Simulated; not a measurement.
# Molecular dynamics of Nb2CuS4

Input file:

```yaml
accuracy: low
crystal:
  lattice:
    - [-3.3174650205, -5.7460171515, 0.0]
    - [4.9761970514, -2.8730085757, 0.0]
    - [0.0, 0.0, 12.5145455364]
  atoms:
    - { symbol: Nb, position: [0.55861727, 0.37735878, 0.75020774] }
    - { symbol: Nb, position: [0.79555516, 0.53239317, 0.21704436] }
    - { symbol: Cu, position: [0.51977895, 0.30107753, 0.51359256] }
    - { symbol: S, position: [0.54076184, 0.37679429, 0.33850011] }
    - { symbol: S, position: [0.78456441, 0.52146396, 0.61195682] }
    - { symbol: S, position: [0.79864427, 0.53627438, 0.87597798] }
    - { symbol: S, position: [0.54846576, 0.36040076, 0.09202364] }
    - { symbol: Nb, position: [0.28992634, 0.85763748, 0.75674246] }
    - { symbol: Nb, position: [0.54234597, 0.01693069, 0.20671001] }
    - { symbol: Cu, position: [0.27924451, 0.84194171, 0.51692022] }
    - { symbol: S, position: [0.28933506, 0.86160352, 0.33912361] }
    - { symbol: S, position: [0.54400092, 0.01597283, 0.62667323] }
    - { symbol: S, position: [0.55055376, 0.02946647, 0.86393667] }
    - { symbol: S, position: [0.27212826, 0.85286393, 0.07082207] }
    - { symbol: Nb, position: [0.03774651, 0.35072304, 0.7389234] }
    - { symbol: Nb, position: [0.29479434, 0.54319829, 0.20430667] }
    - { symbol: Cu, position: [0.06747763, 0.35751128, 0.50852221] }
    - { symbol: S, position: [0.07097178, 0.35506912, 0.33174387] }
    - { symbol: S, position: [0.30376371, 0.52008984, 0.62257735] }
    - { symbol: S, position: [0.27494393, 0.50849425, 0.87192267] }
    - { symbol: S, position: [0.01700681, 0.33732969, 0.09468995] }
    - { symbol: Nb, position: [0.78745763, 0.84690866, 0.74633523] }
    - { symbol: Nb, position: [0.04705164, 0.00620067, 0.20885932] }
    - { symbol: Cu, position: [0.80283173, 0.90885773, 0.51055612] }
    - { symbol: S, position: [0.78852966, 0.86635364, 0.33626549] }
    - { symbol: S, position: [0.05482034, 0.00728056, 0.61525809] }
    - { symbol: S, position: [0.02407815, 0.00964613, 0.87270381] }
    - { symbol: S, position: [0.79794538, 0.83365467, 0.08916254] }
basis:
  ecutwfc: 150.0
kpoints:
  mp_grid: { grid: [1, 2, 1] }
hamiltonian:
  xc: pbe
scf:
  occupations: { method: fermi_dirac, width: 0.05 }
  lower_state_search: "off"
  max_iter: 90
md:
  timestep: 2
  n_steps: 200
  ensemble: nvt_langevin
  temperature: 650.0
  initial_velocities: maxwell_boltzmann
  seed: 954552
  friction: 0.005
```

Command:

```bash
$ dft run input.yaml --threads 2 --pin off --max-ram 5120MiB --backend cpu --events-out ev --progress --plain --runs-dir out
```

It goes on from the last frame of an earlier run, with new velocities.

Output, in part (step lines):

```
md step     0: t =     0.00 fs  T =   626.8 K  F+E_penalty+E_count = -76922.51400183 eV  E_kin = 2.268513 eV  (15 SCF iters)
md step     1: t =     2.00 fs  T =   671.9 K  F+E_penalty+E_count = -76922.60669018 eV  E_kin = 2.431868 eV  (11 SCF iters)
md step     2: t =     4.00 fs  T =   680.6 K  F+E_penalty+E_count = -76922.68727067 eV  E_kin = 2.463289 eV  (9 SCF iters)
md step     3: t =     6.00 fs  T =   692.5 K  F+E_penalty+E_count = -76922.74395443 eV  E_kin = 2.506358 eV  (9 SCF iters)
md step     4: t =     8.00 fs  T =   695.2 K  F+E_penalty+E_count = -76922.78030664 eV  E_kin = 2.515987 eV  (9 SCF iters)
md step     5: t =    10.00 fs  T =   682.5 K  F+E_penalty+E_count = -76922.80067554 eV  E_kin = 2.470076 eV  (7 SCF iters)
md step     6: t =    12.00 fs  T =   665.3 K  F+E_penalty+E_count = -76922.80217011 eV  E_kin = 2.407841 eV  (7 SCF iters)
md step     7: t =    14.00 fs  T =   670.1 K  F+E_penalty+E_count = -76922.78229292 eV  E_kin = 2.425171 eV  (8 SCF iters)
[... lines left out ...]
md step   200: t =   400.00 fs  T =   515.0 K  F+E_penalty+E_count = -76922.06158347 eV  E_kin = 1.864082 eV  (9 SCF iters)
```

The steps, from the saved trajectory:

```json
{"time (fs)": "0", "T (K)": "627", "potential energy less start (eV)": "0.000"}
{"time (fs)": "12", "T (K)": "665", "potential energy less start (eV)": "-0.288"}
{"time (fs)": "24", "T (K)": "657", "potential energy less start (eV)": "-0.004"}
{"time (fs)": "36", "T (K)": "673", "potential energy less start (eV)": "-0.068"}
{"time (fs)": "48", "T (K)": "706", "potential energy less start (eV)": "-0.565"}
{"time (fs)": "60", "T (K)": "724", "potential energy less start (eV)": "-0.601"}
{"time (fs)": "72", "T (K)": "489", "potential energy less start (eV)": "0.048"}
{"time (fs)": "84", "T (K)": "556", "potential energy less start (eV)": "-0.056"}
{"time (fs)": "96", "T (K)": "696", "potential energy less start (eV)": "-0.676"}
{"time (fs)": "108", "T (K)": "644", "potential energy less start (eV)": "-0.584"}
{"time (fs)": "120", "T (K)": "556", "potential energy less start (eV)": "-0.326"}
{"time (fs)": "132", "T (K)": "576", "potential energy less start (eV)": "-0.383"}
{"time (fs)": "144", "T (K)": "523", "potential energy less start (eV)": "-0.322"}
{"time (fs)": "156", "T (K)": "483", "potential energy less start (eV)": "-0.163"}
{"time (fs)": "168", "T (K)": "502", "potential energy less start (eV)": "-0.307"}
{"time (fs)": "180", "T (K)": "556", "potential energy less start (eV)": "-0.296"}
{"time (fs)": "192", "T (K)": "604", "potential energy less start (eV)": "-0.233"}
{"time (fs)": "204", "T (K)": "789", "potential energy less start (eV)": "-0.694"}
{"time (fs)": "216", "T (K)": "664", "potential energy less start (eV)": "-0.461"}
{"time (fs)": "228", "T (K)": "617", "potential energy less start (eV)": "-0.002"}
{"time (fs)": "240", "T (K)": "523", "potential energy less start (eV)": "0.232"}
{"time (fs)": "252", "T (K)": "617", "potential energy less start (eV)": "0.123"}
{"time (fs)": "264", "T (K)": "735", "potential energy less start (eV)": "-0.508"}
{"time (fs)": "276", "T (K)": "756", "potential energy less start (eV)": "-0.439"}
{"time (fs)": "288", "T (K)": "553", "potential energy less start (eV)": "-0.039"}
{"time (fs)": "300", "T (K)": "555", "potential energy less start (eV)": "-0.089"}
{"time (fs)": "312", "T (K)": "621", "potential energy less start (eV)": "-0.497"}
{"time (fs)": "324", "T (K)": "601", "potential energy less start (eV)": "-0.556"}
{"time (fs)": "336", "T (K)": "639", "potential energy less start (eV)": "-0.539"}
{"time (fs)": "348", "T (K)": "680", "potential energy less start (eV)": "-0.201"}
{"time (fs)": "360", "T (K)": "585", "potential energy less start (eV)": "0.112"}
{"time (fs)": "372", "T (K)": "630", "potential energy less start (eV)": "0.018"}
{"time (fs)": "384", "T (K)": "684", "potential energy less start (eV)": "0.014"}
{"time (fs)": "396", "T (K)": "549", "potential energy less start (eV)": "0.426"}
```

The run went to its last step. A run of 0.4 ps of so small a system gives no equilibrium averages. The plane-wave cutoff is below what these datasets need, so energies and pressures aren't converged. Limits of this set-up: coarse k mesh, low accuracy level.

Mean squared displacements from the first frame to the last, about the centre of mass: Nb 0.09 Å², Cu 0.51 Å², S 0.09 Å².

Last frame:

```xyz
28
Lattice="-3.3175 -5.7460 0.0000 4.9762 -2.8730 0.0000 0.0000 0.0000 12.5145" Properties=species:S:1:pos:R:3
Nb -0.240 -3.908 9.334
Nb 0.095 -6.120 2.509
Cu 0.250 -3.825 6.493
S -0.005 -4.315 4.262
S -0.195 -5.881 8.064
S -0.077 -5.932 10.962
S -0.094 -4.139 1.127
Nb 3.299 -4.128 9.487
Nb -1.731 -3.306 2.819
Cu 3.307 -3.509 6.413
S 3.484 -4.285 4.223
S -1.811 -2.993 7.725
S -2.052 -3.187 11.057
S 3.067 -4.245 1.244
Nb 1.474 -1.080 9.613
Nb 1.669 -3.270 2.893
Cu 1.705 -0.230 6.168
S 1.587 -1.124 4.035
S 1.693 -3.010 8.019
S 1.590 -3.147 10.930
S 1.604 -1.491 1.172
Nb 1.556 -6.837 9.342
Nb -0.036 -0.528 2.457
Cu 1.336 -6.845 6.508
S 1.548 -7.143 4.252
S 0.040 -0.230 7.837
S -0.062 -0.104 11.035
S 1.617 -7.150 1.038
```

Time of the run: 4.8 min on 2 threads of Intel(R) Xeon(R) Platinum 8259CL CPU @ 2.50GHz (Skylake/Cascade Lake), with other jobs on the host, peak memory 0.57 GiB.
